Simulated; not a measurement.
# CoO: what the sphere radii change

Aim: hold CoO and all else fixed and vary the sphere radii, to see how far energy and properties move.

Computed with an electronic-structure code (DFT, PBE, all-electron LAPW, scalar-relativistic, unless a step's input says otherwise).

## Step 1: The system as given

The structure is cubic, space group Fm-3m (No. 225). Conventional cell: a = 4.263 Å, b = 4.263 Å, c = 4.263 Å, α = 90.00°, β = 90.00°, γ = 90.00°. Around Co (site symmetry m-3m) lie 6 O at 2.13 Å. O (site symmetry m-3m) has 6 Co at 2.13 Å as nearest neighbours.

Coordinates:

```cif
data_structure
_symmetry_space_group_name_H-M 'P 1'
_symmetry_Int_Tables_number 1
_cell_length_a 3.0144
_cell_length_b 3.0144
_cell_length_c 3.0144
_cell_angle_alpha 60.000
_cell_angle_beta 60.000
_cell_angle_gamma 60.000
_cell_volume 19.37
loop_
_atom_site_label
_atom_site_type_symbol
_atom_site_fract_x
_atom_site_fract_y
_atom_site_fract_z
_atom_site_occupancy
Co1 Co 0.00000 0.00000 0.00000 1
O1 O 0.50000 0.50000 0.50000 1
```

The geometry is a database entry used as it stands. It may stem from high pressure or temperature, or be incomplete, so it serves as a test cell.

Atoms are numbered in the order of the input: Co1, O2.

## Step 2: With all sphere radii typed as 0.639 Å

input.yaml reads:

```yaml
crystal:
  lattice:
    - [0.0, 2.1315, 2.1315]
    - [2.1315, 0.0, 2.1315]
    - [2.1315, 2.1315, 0.0]
  atoms:
    - { symbol: Co, position: [0.0, 0.0, 0.0], spin: 2.0 }
    - { symbol: O, position: [0.5, 0.5, 0.5] }
magnetization:
  spin_polarized: true
kpoints:
  mp_grid: { grid: [16, 16, 16] }
scf:
  occupations: { method: fermi_dirac, width: 0.05 }
hamiltonian:
  xc: pbe
  pseudopotentials:
    kind: all_electron
    lapw: { basis_error: 0.0005, muffin_tin_radii: { O: 0.639, Co: 0.639 } }
output:
  forces: true
  stress: true
  eigenvalues: true
```

Log:

```text
LAPW: plane waves up to 19.078 Å⁻¹, error target 5.0e-4 eV per atom; small_component_spin mean_spin; O in spheres of 0.639 Å, 8 of its electrons in bands, Dirac shells []; Co in spheres of 0.639 Å, 25 of its electrons in bands, Dirac shells []
Engine: dft
Pseudopotentials: kind: all_electron
Pseudopotential: Co, LAPW, valence charge 25, Koelling and Harmon's equation, gaussian nucleus
Pseudopotential: O, LAPW, valence charge 8, Koelling and Harmon's equation, gaussian nucleus
Functional definition: PBE
  parameter kappa = 0.804
  parameter beta = 0.06672455060314922
  exchange = pbe_x(kappa = kappa, mu = beta*pi^2/3)
  correlation = pbe_c(beta = beta)
Crystal: 2 atoms, lattice volume = 19.368 Å³
Basis set: ecut = 1386.6800907848037 eV, 2229 PW (Γ), exchange–correlation at level 2
Bands: 22, of which v1, the nominal top of the filled ones, is band 17 counted from 1 (16 counted from 0)
Symmetry: 48 space group operations
Space group: Fm-3m (ITA 225), of the structure as read, at distance tolerance 2.7e-5 Å
Magnetic group: BNS 225.116 (UNI 1618), of the structure as read, at distance tolerance 2.7e-5 Å
k-points: 145 of 4096
Non-local potential: Co, projectors of the file, none
Non-local potential: O, projectors of the file, none
Initial density: superposition of atomic densities (chi_scale 0.1, normalization cell, long waves kept (reshape's long-wave potential 0.00 eV rms))
Starting moments: Σ|m| = 2 μB on 1 of 2 sites
Initial wavefunctions: plane waves of lowest kinetic energy (no species holds an atomic orbital)
Functional: x = pbe(κ = 0.804, μ = 0.2195149727645171), c = pbe(β = 0.06672455060314922)
iter 1 solved again at ethr=8.49e-3 eV; its pass at ethr=1.00e-1 eV (dr2=2.80e0 eV) is discarded
SCF iter   1: F=—  HF=-39965.272227 eV  |F-HF|=—  |Δ(HF+E_count)|=         —  Δρ=1.08e-1 (↑1.08e-1 ↓1.01e-1)  dr2=2.80e0  dr2_m=1.25e0  M=3.000 μB ∫|m|=3.003 μB  β_m=0.30  ethr=8.49e-3  ⟨swp⟩=2.0  Hψ=42104  notcnv=0
Mixer restart at iter 1: flushing history
preconditioner: auto → Kerker (q_TF=auto, 2.982 Å⁻¹)  [metal: Δε(μ)=0.004 eV  Ē_g=14.061 eV  σ=0.050 eV  W_gap=0.02  n_scr=14 (ndim 8)  ℏωp=32.7 eV  f_vac=0.000  D(μ)=4.21/eV (n_scr^D=64)]
spin=Collinear: Kerker preconditioning applied to the charge; magnetization (m = ρ↑ − ρ↓) channel mixes plain (no charge-response kernel on spin).
SCF iter   2: F=—  HF=-39964.615884 eV  |F-HF|=—  |Δ(HF+E_count)|=   6.56e-1  Δρ=7.19e-2 (↑7.19e-2 ↓5.93e-2)  dr2=7.51e-1  dr2_m=5.73e-1  M=2.999 μB ∫|m|=3.002 μB  β_m=0.51  ethr=8.49e-3  ⟨swp⟩=3.0  Hψ=17696  notcnv=0
SCF iter   3: F=—  HF=-39964.498139 eV  |F-HF|=—  |Δ(HF+E_count)|=   1.18e-1  Δρ=1.94e-2 (↑1.82e-2 ↓1.94e-2)  dr2=9.80e-2  dr2_m=3.69e-2  M=2.986 μB ∫|m|=2.994 μB  β_m=0.56  ethr=2.28e-3  ⟨swp⟩=3.0  Hψ=18200  notcnv=0
SCF iter   4: F=—  HF=-39964.501701 eV  |F-HF|=—  |Δ(HF+E_count)|=         —  Δρ=8.38e-3 (↑5.07e-3 ↓8.38e-3)  dr2=1.49e-2  dr2_m=2.55e-3  M=2.948 μB ∫|m|=2.961 μB  β_m=0.56  ethr=2.97e-4  ⟨swp⟩=3.0  Hψ=18749  notcnv=0
Mixer restart at iter 4: flushing history
the basis was enlarged: its passes take 848.3 KiB over the memory plan, 2 of 2 planned eigensolver slots
SCF iter   5: F=—  HF=-39964.505403 eV  |F-HF|=—  |Δ(HF+E_count)|=   3.70e-3  Δρ=3.21e-3 (↑3.19e-3 ↓3.21e-3)  dr2=4.14e-3  dr2_m=4.84e-4  M=2.953 μB ∫|m|=2.967 μB  β_m=0.61  ethr=4.52e-5  ⟨swp⟩=3.0  Hψ=18072  notcnv=0
SCF iter   6: F=—  HF=-39964.506203 eV  |F-HF|=—  |Δ(HF+E_count)|=   8.00e-4  Δρ=2.98e-3 (↑1.72e-3 ↓2.98e-3)  dr2=2.23e-3  dr2_m=2.94e-4  M=2.941 μB ∫|m|=2.956 μB  β_m=0.77  ethr=1.25e-5  ⟨swp⟩=3.0  Hψ=17452  notcnv=0
iter 7 solved again at ethr=1.88e-7 eV; its pass at ethr=6.77e-6 eV (dr2=6.22e-5 eV) is discarded
SCF iter   7: F=—  HF=-39964.507123 eV  |F-HF|=—  |Δ(HF+E_count)|=   9.20e-4  Δρ=4.18e-4 (↑4.18e-4 ↓4.07e-4)  dr2=6.22e-5  dr2_m=9.69e-6  M=2.936 μB ∫|m|=2.951 μB  β_m=0.88  ethr=1.88e-7  ⟨swp⟩=2.0  Hψ=31485  notcnv=0
SCF iter   8: F=—  HF=-39964.507180 eV  |F-HF|=—  |Δ(HF+E_count)|=   5.72e-5  Δρ=1.26e-4 (↑9.82e-5 ↓1.26e-4)  dr2=4.65e-6  dr2_m=5.52e-7  M=2.936 μB ∫|m|=2.951 μB  β_m=0.94  ethr=1.88e-7  ⟨swp⟩=3.0  Hψ=17444  notcnv=0
SCF iter   9: F=—  HF=-39964.507184 eV  |F-HF|=—  |Δ(HF+E_count)|=   4.56e-6  Δρ=2.66e-5 (↑2.27e-5 ↓2.66e-5)  dr2=3.06e-7  dr2_m=3.21e-9  M=2.936 μB ∫|m|=2.951 μB  β_m=0.82  ethr=1.41e-8  ⟨swp⟩=3.0  Hψ=16039  notcnv=0
SCF iter  10: F=—  HF=-39964.507184 eV  |F-HF|=—  |Δ(HF+E_count)|=   6.34e-8  Δρ=1.58e-5 (↑1.28e-5 ↓1.58e-5)  dr2=1.71e-8  dr2_m=3.01e-8  M=2.936 μB ∫|m|=2.951 μB  β_m=0.73  ethr=9.26e-10  ⟨swp⟩=3.0  Hψ=17722  notcnv=0
SCF iter  11: F=-39964.507184 eV  HF=-39964.507184 eV  |F-HF|=1.12e-9  |Δ(HF+E_count)|=   8.36e-9  Δρ=5.20e-6 (↑3.55e-6 ↓5.20e-6)  dr2=4.27e-9  dr2_m=2.00e-9  M=2.936 μB ∫|m|=2.951 μB  ethr=5.19e-11  ⟨swp⟩=2.7  Hψ=15989  notcnv=0
SCF 1 converged in 11 iterations: F = -39964.507184 eV  dr2 = 4.27e-9
SCF converged after 11 iterations
Magnetization: 2.9359 μB (17.9680 up, 15.0320 down)
Absolute magnetization: 2.9511 μB (∫|ρ↑−ρ↓|)
Spin contamination: 0.0078 ħ² per cell (⟨S²⟩ above its minimum at these occupations)
Per-site moments (μB) at R_I (Å): [(2.0088932228114675, 0.639), (0.25016552897474, 0.639)]
Free energy (F): -39964.507184 eV
Harris-Foulkes:  -39964.507184 eV  (|F-HF|=1.12e-9)
Internal energy: -39964.472914 eV  (E = F + TS)
E sigma→0 (E₀):  -39964.490049 eV
Entropy (-TS):   -0.034270 eV (-17.135 meV/atom)
Fermi energy:    14.084677 eV
--- Per-component energies (eV) ---
  E_band       = -7528.929271
  E_kinetic    = 40524.405560
  E_xc         = -1857.523464
  E_electrostatic = -78631.355010  (all electrons and nuclei)
  E_smearing   = -0.034270  (= −TS)
  E_closure    = 0.000000  (closes the sum)
  E_atoms      = -39950.192766  (free atoms, spherical and without spin; not in F)
  Σ components = -39964.507184   (vs F -39964.507184, Δ=0.00e0)
  Basis errors (estimates in eV, not in F): energy 1.8e-4 per atom: plane waves 1.5e-4 (9.6e-5 summed), levels above the bands 5.6e-137, relativity 2.4e-7, radial functions 2.6e-5, core shells 1.6e-11; eigenvalues (radial functions only) 1.5e-6; not estimated: angular momenta, meshes, grids; target (lapw.basis_error) 5.0e-4; muffin-tin radii O 0.639 Å, Co 0.639 Å
--- Forces (eV/Å), atoms counted from 1 ---
  atom   1  Co    -0.00000000    -0.00000000    -0.00000000
  atom   2  O      0.00000000    -0.00000000    -0.00000000
  max |Σ_I F_I| component: 2.47e-29 eV/Å
--- Stress (GPa, compression-positive) ---
       -1.824667       0.000000      -0.000000
        0.000000      -1.824667       0.000000
       -0.000000       0.000000      -1.824667
  P = ⅓ Tr σ = -1.8247 GPa (-18.247 kbar)
--- Band table (eV; the first three rows and the last of 290) ---
  k-point 0 ↑: bands = ["-877.9758", "-748.7029", "-748.7029", "-748.7029", "-492.6172", "-82.8059", "-46.0606", "-46.0606", "-46.0606", "-6.1239", "10.7830", "10.7830", "10.9383", "10.9383", "10.9383", "11.0101", "11.0101", "11.0101", "14.9997", "30.8185", "32.0858", "32.0858"]
  k-point 1 ↑: bands = ["-877.9758", "-748.7029", "-748.7029", "-748.7029", "-492.6172", "-82.8058", "-46.0620", "-46.0608", "-46.0608", "-6.0832", "10.2904", "10.2904", "10.4099", "11.0094", "11.0094", "11.2668", "11.4739", "11.4739", "15.2951", "29.8554", "31.9595", "31.9595"]
  k-point 2 ↑: bands = ["-877.9758", "-748.7029", "-748.7029", "-748.7029", "-492.6172", "-82.8054", "-46.0660", "-46.0613", "-46.0613", "-5.9651", "9.6095", "9.7540", "9.7540", "11.0862", "11.0862", "11.4275", "12.0552", "12.0552", "16.0049", "28.3567", "31.4680", "31.4680"]
  k-point 144 ↓: bands = ["-876.5384", "-747.6168", "-747.6168", "-747.6168", "-492.3455", "-79.7202", "-43.0812", "-43.0812", "-43.0698", "-4.1973", "8.4711", "8.4711", "9.0663", "13.7034", "13.7034", "14.2193", "15.0355", "15.7616", "23.0021", "24.5387", "24.5387", "27.3347"]
```

It took 2.4 min on 1 thread, shared host.

Read from it: pressure -1.82 GPa; no gap; spin moments Co1 2.01, O2 0.25 μB.

## Step 3: With all sphere radii typed as 0.767 Å

Changes to input.yaml since step 2:

```diff
@@ -18,3 +18,3 @@
     kind: all_electron
-    lapw: { basis_error: 0.0005, muffin_tin_radii: { O: 0.639, Co: 0.639 } }
+    lapw: { basis_error: 0.0005, muffin_tin_radii: { O: 0.767, Co: 0.767 } }
 output:
```

Log:

```text
LAPW: plane waves up to 15.861 Å⁻¹, error target 5.0e-4 eV per atom; small_component_spin mean_spin; O in spheres of 0.767 Å, 8 of its electrons in bands, Dirac shells []; Co in spheres of 0.767 Å, 25 of its electrons in bands, Dirac shells []
Engine: dft
Pseudopotentials: kind: all_electron
Pseudopotential: Co, LAPW, valence charge 25, Koelling and Harmon's equation, gaussian nucleus
Pseudopotential: O, LAPW, valence charge 8, Koelling and Harmon's equation, gaussian nucleus
Functional definition: PBE
  parameter kappa = 0.804
  parameter beta = 0.06672455060314922
  exchange = pbe_x(kappa = kappa, mu = beta*pi^2/3)
  correlation = pbe_c(beta = beta)
Crystal: 2 atoms, lattice volume = 19.368 Å³
Basis set: ecut = 958.4842347900552 eV, 1291 PW (Γ), exchange–correlation at level 2
Bands: 22, of which v1, the nominal top of the filled ones, is band 17 counted from 1 (16 counted from 0)
Symmetry: 48 space group operations
Space group: Fm-3m (ITA 225), of the structure as read, at distance tolerance 2.7e-5 Å
Magnetic group: BNS 225.116 (UNI 1618), of the structure as read, at distance tolerance 2.7e-5 Å
k-points: 145 of 4096
Non-local potential: Co, projectors of the file, none
Non-local potential: O, projectors of the file, none
Initial density: superposition of atomic densities (chi_scale 0.1, normalization cell, long waves kept (reshape's long-wave potential 0.00 eV rms))
Starting moments: Σ|m| = 2 μB on 1 of 2 sites
Initial wavefunctions: plane waves of lowest kinetic energy (no species holds an atomic orbital)
Functional: x = pbe(κ = 0.804, μ = 0.2195149727645171), c = pbe(β = 0.06672455060314922)
iter 1 solved again at ethr=7.27e-3 eV; its pass at ethr=1.00e-1 eV (dr2=2.40e0 eV) is discarded
SCF iter   1: F=—  HF=-39965.312914 eV  |F-HF|=—  |Δ(HF+E_count)|=         —  Δρ=9.12e-2 (↑9.12e-2 ↓8.62e-2)  dr2=2.40e0  dr2_m=8.56e-1  M=3.000 μB ∫|m|=3.003 μB  β_m=0.30  ethr=7.27e-3  ⟨swp⟩=2.0  Hψ=41645  notcnv=0
Mixer restart at iter 1: flushing history
preconditioner: auto → Kerker (q_TF=auto, 2.982 Å⁻¹)  [metal: Δε(μ)=0.003 eV  Ē_g=14.076 eV  σ=0.050 eV  W_gap=0.01  n_scr=14 (ndim 8)  ℏωp=32.7 eV  f_vac=0.000  D(μ)=4.22/eV (n_scr^D=64)]
spin=Collinear: Kerker preconditioning applied to the charge; magnetization (m = ρ↑ − ρ↓) channel mixes plain (no charge-response kernel on spin).
SCF iter   2: F=—  HF=-39964.594390 eV  |F-HF|=—  |Δ(HF+E_count)|=   7.19e-1  Δρ=5.99e-2 (↑5.99e-2 ↓4.85e-2)  dr2=6.13e-1  dr2_m=3.82e-1  M=2.999 μB ∫|m|=3.002 μB  β_m=0.49  ethr=7.27e-3  ⟨swp⟩=2.0  Hψ=18604  notcnv=0
SCF iter   3: F=—  HF=-39964.510666 eV  |F-HF|=—  |Δ(HF+E_count)|=   8.37e-2  Δρ=1.97e-2 (↑1.97e-2 ↓1.89e-2)  dr2=1.57e-1  dr2_m=3.31e-2  M=2.996 μB ∫|m|=3.004 μB  β_m=0.54  ethr=1.86e-3  ⟨swp⟩=2.0  Hψ=19386  notcnv=0
iter 4 solved again at ethr=4.41e-5 eV; its pass at ethr=4.76e-4 eV (dr2=1.45e-2 eV) is discarded
SCF iter   4: F=—  HF=-39964.501325 eV  |F-HF|=—  |Δ(HF+E_count)|=         —  Δρ=7.65e-3 (↑5.36e-3 ↓7.65e-3)  dr2=1.45e-2  dr2_m=2.73e-3  M=2.950 μB ∫|m|=2.963 μB  β_m=0.54  ethr=4.41e-5  ⟨swp⟩=2.0  Hψ=32232  notcnv=0
Mixer restart at iter 4: flushing history
the basis was enlarged: its passes take 983.5 KiB over the memory plan, 2 of 2 planned eigensolver slots
SCF iter   5: F=—  HF=-39964.505535 eV  |F-HF|=—  |Δ(HF+E_count)|=   4.21e-3  Δρ=3.69e-3 (↑3.69e-3 ↓2.79e-3)  dr2=6.36e-3  dr2_m=4.00e-4  M=2.959 μB ∫|m|=2.973 μB  β_m=0.56  ethr=4.40e-5  ⟨swp⟩=3.0  Hψ=19742  notcnv=0
SCF iter   6: F=—  HF=-39964.505925 eV  |F-HF|=—  |Δ(HF+E_count)|=   3.90e-4  Δρ=3.11e-3 (↑2.07e-3 ↓3.11e-3)  dr2=2.87e-3  dr2_m=3.98e-4  M=2.943 μB ∫|m|=2.958 μB  β_m=0.67  ethr=1.93e-5  ⟨swp⟩=2.3  Hψ=18183  notcnv=0
SCF iter   7: F=—  HF=-39964.507066 eV  |F-HF|=—  |Δ(HF+E_count)|=   1.14e-3  Δρ=5.56e-4 (↑4.49e-4 ↓5.56e-4)  dr2=1.08e-4  dr2_m=1.81e-5  M=2.935 μB ∫|m|=2.951 μB  β_m=0.84  ethr=8.69e-6  ⟨swp⟩=2.1  Hψ=18760  notcnv=0
SCF iter   8: F=—  HF=-39964.507140 eV  |F-HF|=—  |Δ(HF+E_count)|=   7.46e-5  Δρ=1.48e-4 (↑1.46e-4 ↓1.48e-4)  dr2=4.91e-6  dr2_m=2.34e-6  M=2.936 μB ∫|m|=2.951 μB  β_m=0.92  ethr=3.29e-7  ⟨swp⟩=3.0  Hψ=18613  notcnv=0
SCF iter   9: F=—  HF=-39964.507143 eV  |F-HF|=—  |Δ(HF+E_count)|=   2.61e-6  Δρ=6.66e-5 (↑5.84e-5 ↓6.66e-5)  dr2=1.94e-6  dr2_m=8.51e-8  M=2.936 μB ∫|m|=2.951 μB  β_m=0.96  ethr=1.49e-8  ⟨swp⟩=2.0  Hψ=17998  notcnv=0
SCF iter  10: F=—  HF=-39964.507144 eV  |F-HF|=—  |Δ(HF+E_count)|=   1.61e-6  Δρ=1.50e-5 (↑1.50e-5 ↓1.32e-5)  dr2=8.36e-8  dr2_m=8.39e-9  M=2.936 μB ∫|m|=2.951 μB  β_m=0.79  ethr=5.89e-9  ⟨swp⟩=3.0  Hψ=18617  notcnv=0
SCF iter  11: F=—  HF=-39964.507144 eV  |F-HF|=—  |Δ(HF+E_count)|=   1.80e-8  Δρ=4.72e-6 (↑4.72e-6 ↓4.33e-6)  dr2=2.29e-9  dr2_m=2.49e-9  M=2.936 μB ∫|m|=2.951 μB  β_m=0.89  ethr=2.53e-10  ⟨swp⟩=3.0  Hψ=19417  notcnv=0
SCF iter  12: F=-39964.507144 eV  HF=-39964.507144 eV  |F-HF|=2.76e-10  |Δ(HF+E_count)|=   4.36e-9  Δρ=1.07e-6 (↑6.61e-7 ↓1.07e-6)  dr2=2.05e-10  dr2_m=4.49e-11  M=2.936 μB ∫|m|=2.951 μB  ethr=1.35e-11 (applied; sched 6.93e-12)  ⟨swp⟩=3.0  Hψ=19080  notcnv=0
SCF 1 converged in 12 iterations: F = -39964.507144 eV  dr2 = 2.05e-10
SCF converged after 12 iterations
Magnetization: 2.9359 μB (17.9680 up, 15.0320 down)
Absolute magnetization: 2.9511 μB (∫|ρ↑−ρ↓|)
Spin contamination: 0.0078 ħ² per cell (⟨S²⟩ above its minimum at these occupations)
Per-site moments (μB) at R_I (Å): [(2.2788363582832876, 0.767), (0.29031506364037973, 0.767)]
Free energy (F): -39964.507144 eV
Harris-Foulkes:  -39964.507144 eV  (|F-HF|=2.76e-10)
Internal energy: -39964.472873 eV  (E = F + TS)
E sigma→0 (E₀):  -39964.490009 eV
Entropy (-TS):   -0.034271 eV (-17.136 meV/atom)
Fermi energy:    14.084662 eV
--- Per-component energies (eV) ---
  E_band       = -7528.925091
  E_kinetic    = 40524.436418
  E_xc         = -1857.523815
  E_electrostatic = -78631.385476  (all electrons and nuclei)
  E_smearing   = -0.034271  (= −TS)
  E_closure    = 0.000000  (closes the sum)
  E_atoms      = -39950.192766  (free atoms, spherical and without spin; not in F)
  Σ components = -39964.507144   (vs F -39964.507144, Δ=0.00e0)
  Basis errors (estimates in eV, not in F): energy 2.2e-4 per atom: plane waves 2.0e-4 (1.1e-4 summed), levels above the bands 5.6e-137, relativity 1.7e-7, radial functions 2.3e-5, core shells 1.8e-11; eigenvalues (radial functions only) 9.7e-6; not estimated: angular momenta, meshes, grids; target (lapw.basis_error) 5.0e-4; muffin-tin radii O 0.767 Å, Co 0.767 Å
--- Forces (eV/Å), atoms counted from 1 ---
  atom   1  Co     0.00000000    -0.00000000    -0.00000000
  atom   2  O      0.00000000    -0.00000000     0.00000000
  max |Σ_I F_I| component: 2.37e-29 eV/Å
--- Stress (GPa, compression-positive) ---
       -1.824022       0.000000      -0.000000
        0.000000      -1.824022       0.000000
       -0.000000       0.000000      -1.824022
  P = ⅓ Tr σ = -1.8240 GPa (-18.240 kbar)
--- Band table (eV; the first three rows and the last of 290) ---
  k-point 0 ↑: bands = ["-877.9754", "-748.7024", "-748.7024", "-748.7024", "-492.6173", "-82.8058", "-46.0604", "-46.0604", "-46.0604", "-6.1239", "10.7831", "10.7831", "10.9383", "10.9383", "10.9383", "11.0102", "11.0102", "11.0102", "14.9997", "30.8186", "32.0858", "32.0858"]
  k-point 1 ↑: bands = ["-877.9754", "-748.7024", "-748.7024", "-748.7024", "-492.6173", "-82.8057", "-46.0618", "-46.0606", "-46.0606", "-6.0832", "10.2905", "10.2905", "10.4099", "11.0095", "11.0095", "11.2669", "11.4739", "11.4739", "15.2952", "29.8555", "31.9595", "31.9595"]
  k-point 2 ↑: bands = ["-877.9754", "-748.7024", "-748.7024", "-748.7024", "-492.6173", "-82.8053", "-46.0659", "-46.0612", "-46.0612", "-5.9652", "9.6095", "9.7540", "9.7540", "11.0863", "11.0863", "11.4276", "12.0552", "12.0552", "16.0049", "28.3567", "31.4680", "31.4680"]
  k-point 144 ↓: bands = ["-876.5380", "-747.6163", "-747.6163", "-747.6163", "-492.3456", "-79.7201", "-43.0811", "-43.0811", "-43.0697", "-4.1974", "8.4711", "8.4711", "9.0662", "13.7033", "13.7033", "14.2193", "15.0355", "15.7616", "23.0020", "24.5387", "24.5387", "27.3346"]
```

It took 92 s on 1 thread, shared host.

Result: pressure -1.82 GPa; no gap; spin moments Co1 2.28, O2 0.29 μB.

[end of part 1 of 2]
